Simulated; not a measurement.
# CuI: stress in a strained cell

Aim: deform CuI (equal xx and yy strain of -1 %) and compute stress, forces and field gradients with LAPW, PAW and all-electron datasets made for the crystal.

Program: an electronic-structure code. Level of theory: DFT PBE, scalar-relativistic. These are calculated values, not measurements.

**1. The system as given**

The structure is hexagonal, space group P6_3mc (No. 186). Conventional cell: a = 4.310 Å, b = 4.310 Å, c = 7.090 Å, α = 90.00°, β = 90.00°, γ = 120.00°. Cu (site symmetry 3m) is surrounded by 4 I at 2.62 to 2.73 Å. Around I (site symmetry 3m) lie 4 Cu at 2.62 to 2.73 Å.

As a file:

```
CELL_PARAMETERS angstrom
4.31000 0.00000 0.00000
-2.15500 3.73257 0.00000
0.00000 0.00000 7.09000
ATOMIC_POSITIONS crystal
Cu 0.33333 0.66667 0.00000
Cu 0.66667 0.33333 0.50000
I 0.33333 0.66667 0.38500
I 0.66667 0.33333 0.88500
```

Atoms are numbered in the order of the input: Cu1, Cu2, I3, I4.

**2. After the deformation**

Space group P6_3mc before, P6_3mc after.

**3. Full-potential LAPW**

Input file input.yaml:

```yaml
crystal:
  lattice:
    - [4.2669002185, 0.0, 0.0]
    - [-2.1334501093, 3.6952439846, 0.0]
    - [0.0, 0.0, 7.09]
  atoms:
    - { symbol: Cu, position: [0.3333333333, 0.6666666667, 0.0] }
    - { symbol: Cu, position: [0.6666666667, 0.3333333333, 0.5] }
    - { symbol: I, position: [0.3333333333, 0.6666666667, 0.385] }
    - { symbol: I, position: [0.6666666667, 0.3333333333, 0.885] }
kpoints:
  mp_grid: { grid: [11, 11, 6] }
  band_path:
    path:
      - [0.0, 0.0, 0.0]
      - [0.5, 0.0, 0.0]
      - [0.3333333333, 0.3333333333, 0.0]
      - [0.0, 0.0, 0.0]
      - [0.0, 0.0, 0.5]
      - [0.5, 0.0, 0.5]
      - [0.3333333333, 0.3333333333, 0.5]
      - [0.0, 0.0, 0.5]
      - [0.5, 0.0, 0.5]
    npoints: 5
scf:
  occupations: { method: fermi_dirac, width: 0.03 }
hamiltonian:
  xc: pbe
  pseudopotentials: { kind: all_electron, lapw: { basis_error: 0.001 } }
output:
  forces: true
  stress: true
  eigenvalues: true
```

The run is started by

```bash
dft run input.yaml --threads 1 --pin off --max-ram 4096MiB --backend cpu --events-out ev --progress --plain --runs-dir out
```

Output, shortened:

```text
LAPW: plane waves up to 8.739 Å⁻¹, error target 1.0e-3 eV per atom; small_component_spin mean_spin; Cu in spheres of 1.285 Å, 19 of its electrons in bands, Dirac shells []; I in spheres of 1.310 Å, 25 of its electrons in bands, Dirac shells []
[...]
Pseudopotentials: kind: all_electron
Pseudopotential: Cu, LAPW, valence charge 19, Koelling and Harmon's equation, gaussian nucleus
Pseudopotential: I, LAPW, valence charge 25, Koelling and Harmon's equation, gaussian nucleus
Functional definition: PBE
[...]
Crystal: 4 atoms, lattice volume = 111.790 Å³
Basis set: ecut = 290.97187595638457 eV, 1285 PW (Γ), exchange–correlation at level 2
Bands: 53, of which v1, the nominal top of the filled ones, is band 44 counted from 1 (43 counted from 0)
Symmetry: 12 space group operations
Space group: P63mc (ITA 186), of the structure as read, at distance tolerance 4.8e-5 Å
k-points: 64 of 726 (time reversal used)
[...]
SCF iter   1: F=—  HF=-477353.318070 eV  |F-HF|=—  |Δ(HF+E_count)|=         —  Δρ=1.69e-2  dr2=3.06e-1  ethr=3.46e-4  ⟨swp⟩=2.7  Hψ=22692  notcnv=0
[...]
the basis was enlarged: its passes take 237.9 KiB over the memory plan, 1 of 1 planned eigensolver slots
[...]
SCF iter  11: F=-477352.886647 eV  HF=-477352.886647 eV  |F-HF|=1.75e-9  |Δ(HF+E_count)|=   7.22e-9  Δρ=1.14e-6  dr2=2.85e-9  ethr=3.51e-11  ⟨swp⟩=3.0  Hψ=10824  notcnv=0
[...]
NSCF: frozen V_eff on 41 k-points
SCF converged after 11 iterations
Free energy (F): -477352.886647 eV
[...]
E sigma→0 (E₀):  -477352.886647 eV
Fermi energy:    9.867566 eV
[...]
--- Forces (eV/Å), atoms counted from 1 ---
  atom   1  Cu    -0.00000000    -0.00000000     0.19044505
  atom   2  Cu     0.00000000     0.00000000     0.19044505
  atom   3  I     -0.00000000    -0.00000000    -0.19044766
  atom   4  I      0.00000000     0.00000000    -0.19044766
[...]
--- Stress (GPa, compression-positive) ---
        0.993110       0.000000      -0.000000
        0.000000       0.993110      -0.000000
       -0.000000      -0.000000      -0.678592
  P = ⅓ Tr σ = 0.4359 GPa (4.359 kbar)
--- Band table (eV; the first three rows and the last of 64) ---
[...]
```

Wall time 2.8 min (1 thread of Intel Xeon Platinum 8488C (Sapphire Rapids), shared host); peak memory 0.79 GiB.

In short: pressure 0.44 GPa; gap 1.15 eV, direct at Γ; largest force 0.190 eV/Å.

**4. PAW on the default files**

Input file input.yaml:

```yaml
crystal:
  lattice:
    - [4.2669002185, 0.0, 0.0]
    - [-2.1334501093, 3.6952439846, 0.0]
    - [0.0, 0.0, 7.09]
  atoms:
    - { symbol: Cu, position: [0.3333333333, 0.6666666667, 0.0] }
    - { symbol: Cu, position: [0.6666666667, 0.3333333333, 0.5] }
    - { symbol: I, position: [0.3333333333, 0.6666666667, 0.385] }
    - { symbol: I, position: [0.6666666667, 0.3333333333, 0.885] }
kpoints:
  mp_grid: { grid: [11, 11, 6] }
scf:
  occupations: { method: fermi_dirac, width: 0.03 }
hamiltonian:
  xc: pbe
  pseudopotentials: { kind: paw }
output:
  forces: true
  stress: true
  eigenvalues: true
  efg: { contact_densities: true }
```

The run is started by

```bash
dft run input.yaml --threads 1 --pin off --max-ram 4096MiB --backend cpu --events-out ev --progress --plain --runs-dir out
```

Output:

```text
I: output.efg is read without spin–orbit coupling, which moves field gradients at and beside such atoms by some per cent and up to a factor of two; PAW files take it under magnetization.noncollinear and magnetization.spin_orbit
Engine: dft
Pseudopotentials: kind: paw
Pseudopotential: Cu, paw, valence charge 19, recommended cutoff 420 eV (normal)
Pseudopotential: I, paw, valence charge 17, recommended cutoff 420 eV (normal)
[... 1 set-up line as earlier in the session ...]
  parameter kappa = 0.804
  parameter beta = 0.06672455060314922
  exchange = pbe_x(kappa = kappa, mu = beta*pi^2/3)
  correlation = pbe_c(beta = beta)
Crystal: 4 atoms, lattice volume = 111.790 Å³
Basis set: ecut = 420 eV, 2189 PW (Γ), exchange–correlation on 60×60×96 points (8 copies of the dense FFT grid, shifted against one another)
Bands: 44, of which v1, the nominal top of the filled ones, is band 36 counted from 1 (35 counted from 0)
[... 2 set-up lines as earlier in the session ...]
k-points: 64 of 726 (time reversal used)
Non-local potential: Cu, projectors of the file, l = 0: 3, l = 1: 2, l = 2: 3, l = 3: 1
Non-local potential: I, projectors of the file, l = 0: 2, l = 1: 2, l = 2: 2, l = 3: 2
PAW form: soft (Blöchl's): semilocal exchange-correlation on the pseudo side does not see the compensation charge
PAW one-centre angular grid: Cu, 590 points (default); XC on 64 Gauss nodes
PAW one-centre angular grid: I, 590 points (default); XC on 64 Gauss nodes
Initial density: superposition of atomic densities (neutral atoms: chi_scale 0, normalization atom), corrected by the library's trained network
Initial wavefunctions: pseudopotential atomic-orbital guess
Functional: x = pbe(κ = 0.804, μ = 0.2195149727645171), c = pbe(β = 0.06672455060314922)
SCF iter   1: F=—  HF=-28276.699310 eV  |F-HF|=—  |Δ(HF+E_count)|=         —  Δρ=1.18e-3  dr2=1.14e-3  ethr=1.77e-3  ⟨swp⟩=7.9  Hψ=12630  notcnv=0  defer=19
preconditioner: auto → Resta (q_TF=auto, 2.535 Å⁻¹)  ε∞=6.5  [insulator: Δε(μ)=1.156 eV  Ē_g=8.958 eV  σ=0.030 eV  W_gap=1.00  n_scr=34 (ndim 8)  ℏωp=21.1 eV  f_vac=0.178  D(μ)=0.00/eV (n_scr^D=0)  ε∞_Penn≈6.5]
SCF iter   2: F=—  HF=-28276.700227 eV  |F-HF|=—  |Δ(HF+E_count)|=   9.18e-4  Δρ=1.26e-3  dr2=1.07e-3  ethr=1.58e-6  ⟨swp⟩=2.5  Hψ=5487  notcnv=0  defer=139
SCF iter   3: F=—  HF=-28276.700014 eV  |F-HF|=—  |Δ(HF+E_count)|=   2.13e-4  Δρ=3.39e-4  dr2=2.13e-4  ethr=1.48e-6  ⟨swp⟩=2.0  Hψ=3420  notcnv=0  defer=80
automatic band count: iteration 3 solves 43 bands in place of 44: the levels show a gap, and the empty bands left out lie too high to hold charge; the band table lists the bands solved (type scf.n_extra_bands for more)
SCF iter   4: F=—  HF=-28276.700043 eV  |F-HF|=—  |Δ(HF+E_count)|=   2.92e-5  Δρ=1.35e-4  dr2=2.44e-5  ethr=2.96e-7  ⟨swp⟩=2.0  Hψ=3796  notcnv=0  defer=80
SCF iter   5: F=—  HF=-28276.700077 eV  |F-HF|=—  |Δ(HF+E_count)|=   3.34e-5  Δρ=4.30e-5  dr2=3.72e-6  ethr=3.39e-8  ⟨swp⟩=2.0  Hψ=3752  notcnv=0  defer=80
SCF iter   6: F=—  HF=-28276.700081 eV  |F-HF|=—  |Δ(HF+E_count)|=   4.20e-6  Δρ=2.68e-5  dr2=7.34e-7  ethr=5.17e-9  ⟨swp⟩=2.0  Hψ=3813  notcnv=0  defer=80
SCF iter   7: F=—  HF=-28276.700082 eV  |F-HF|=—  |Δ(HF+E_count)|=   6.37e-7  Δρ=2.18e-5  dr2=3.15e-7  ethr=1.02e-9  ⟨swp⟩=2.1  Hψ=3930  notcnv=0  defer=80
SCF iter   8: F=-28276.700082 eV  HF=-28276.700082 eV  |F-HF|=7.45e-9  |Δ(HF+E_count)|=   6.67e-9  Δρ=5.13e-6  dr2=2.33e-8  ethr=1.39e-10  ⟨swp⟩=7.9  Hψ=13011  notcnv=0
SCF 1 converged in 8 iterations: F = -28276.700082 eV  dr2 = 2.33e-8
SCF converged after 8 iterations
Free energy (F): -28276.700082 eV
Harris-Foulkes:  -28276.700082 eV  (|F-HF|=7.45e-9)
Internal energy: -28276.700082 eV  (E = F + TS)
E sigma→0 (E₀):  -28276.700082 eV
Fermi energy:    8.734608 eV
--- Per-component energies (eV) ---
  E_band       = -1737.955458
  E_kinetic    = 978.927859
  E_local      = -15295.118930  (includes V_loc(G=0)·N_el)
  E_nonlocal   = 627.237804
  E_hartree    = 7109.187171
  E_xc         = -430.517467
  E_vxc        = -482.143770  (∫ρ·V_xc dr)
  E_paw        = -12984.661504  (= ΣΔE_a)
  E_vpaw       = -1785.219028  (= ΣTr[D̂ρ^β])
  E_aug_tail   = 0.000485  (compensation charges beyond the density's cutoff)
  E_ewald      = -8281.755498
  E_smearing   = -0.000000  (= −TS)
  E_closure    = -0.000000  (closes the sum)
  Σ components = -28276.700082   (vs F -28276.700082, Δ=0.00e0)
--- Forces (eV/Å), atoms counted from 1 ---
  atom   1  Cu     0.00000000     0.00000000     0.19014727
  atom   2  Cu    -0.00000000    -0.00000000     0.19014727
  atom   3  I     -0.00000000     0.00000000    -0.19013449
  atom   4  I     -0.00000000    -0.00000000    -0.19013449
  max |Σ_I F_I| component: 2.56e-5 eV/Å
--- Stress (GPa, compression-positive) ---
        0.981824       0.000000      -0.000000
        0.000000       0.981824      -0.000000
       -0.000000      -0.000000      -0.689404
  P = ⅓ Tr σ = 0.4247 GPa (4.247 kbar)
--- PAW observables at the nuclei: V_zz in 10²¹ V/m², potentials from the cell's mean, atoms counted from 1 ---
  atom   1  Cu V_zz =    +1.042675   η = 0.0000   by run symmetry: allowed
            electrostatic potential = -3755.384361 V   contact ρ = 147544.345824 e/Å³
  atom   2  Cu V_zz =    +1.042675   η = 0.0000   by run symmetry: allowed
            electrostatic potential = -3755.384361 V   contact ρ = 147544.345824 e/Å³
  atom   3  I  V_zz =    -2.370790   η = 0.0000   by run symmetry: allowed
            electrostatic potential = -8887.708357 V   contact ρ = 1603919.679670 e/Å³
  atom   4  I  V_zz =    -2.370790   η = 0.0000   by run symmetry: allowed
            electrostatic potential = -8887.708357 V   contact ρ = 1603919.679670 e/Å³
--- Band table (eV; the first three rows and the last of 64) ---
  k-point 0: bands = ["-103.3737", "-103.3737", "-60.7943", "-60.7943", "-60.7943", "-60.7943", "-60.7742", "-60.7741", "-37.6279", "-37.6279", "-37.6279", "-37.6279", "-37.6177", "-37.6176", "-37.6175", "-37.6175", "-37.6172", "-37.6172", "-5.9099", "-5.3956", "2.6345", "4.3853", "4.3853", "4.4269", "4.4269", "4.6002", "6.2147", "6.2147", "6.3217", "6.3217", "6.3832", "7.5295", "7.5295", "7.9461", "8.1403", "8.1403", "9.2889", "10.0832", "13.0069", "13.0069", "13.0428", "14.0694", "14.0694"]
  k-point 1: bands = ["-103.3737", "-103.3737", "-60.7943", "-60.7943", "-60.7943", "-60.7943", "-60.7741", "-60.7741", "-37.6279", "-37.6279", "-37.6279", "-37.6279", "-37.6176", "-37.6176", "-37.6175", "-37.6175", "-37.6172", "-37.6172", "-5.8790", "-5.4342", "2.7533", "4.3870", "4.3870", "4.4230", "4.4230", "4.4523", "6.2238", "6.2238", "6.3169", "6.3169", "6.4382", "7.5651", "7.5651", "7.6426", "8.0938", "8.0938", "9.7008", "10.1306", "12.8829", "13.0433", "13.0433", "13.9451", "13.9451"]
  k-point 2: bands = ["-103.3737", "-103.3737", "-60.7943", "-60.7943", "-60.7943", "-60.7943", "-60.7741", "-60.7741", "-37.6279", "-37.6279", "-37.6279", "-37.6279", "-37.6176", "-37.6176", "-37.6175", "-37.6175", "-37.6173", "-37.6173", "-5.7923", "-5.5362", "3.0847", "4.0611", "4.3925", "4.3925", "4.4133", "4.4133", "6.2476", "6.2476", "6.3018", "6.3018", "6.5978", "7.2015", "7.6664", "7.6664", "7.9713", "7.9713", "10.2609", "10.2665", "12.8239", "13.1637", "13.1637", "13.6664", "13.6664"]
  k-point 63: bands = ["-103.3737", "-103.3737", "-60.7944", "-60.7944", "-60.7944", "-60.7944", "-60.7741", "-60.7741", "-37.6278", "-37.6278", "-37.6276", "-37.6276", "-37.6176", "-37.6176", "-37.6174", "-37.6174", "-37.6172", "-37.6172", "-5.2120", "-5.2120", "2.7373", "2.7373", "3.6965", "3.6965", "4.6042", "4.6042", "6.1465", "6.1465", "6.3278", "6.3278", "6.4469", "6.4469", "6.5946", "6.5946", "7.0374", "7.0374", "11.3090", "11.3090", "13.2193", "13.2193", "13.8096", "13.8096", "15.7389"]
```

It took 21 s on 1 thread of Intel Xeon Platinum 8488C (Sapphire Rapids), shared host; peak memory 0.56 GiB.

In short: pressure 0.42 GPa; gap on the k mesh 1.15 eV; largest force 0.190 eV/Å; Vzz Cu1 1.04 (η = 0.00), I3 -2.37 (η = 0.00) (10²¹ V/m²).

[end of part 1 of 2]
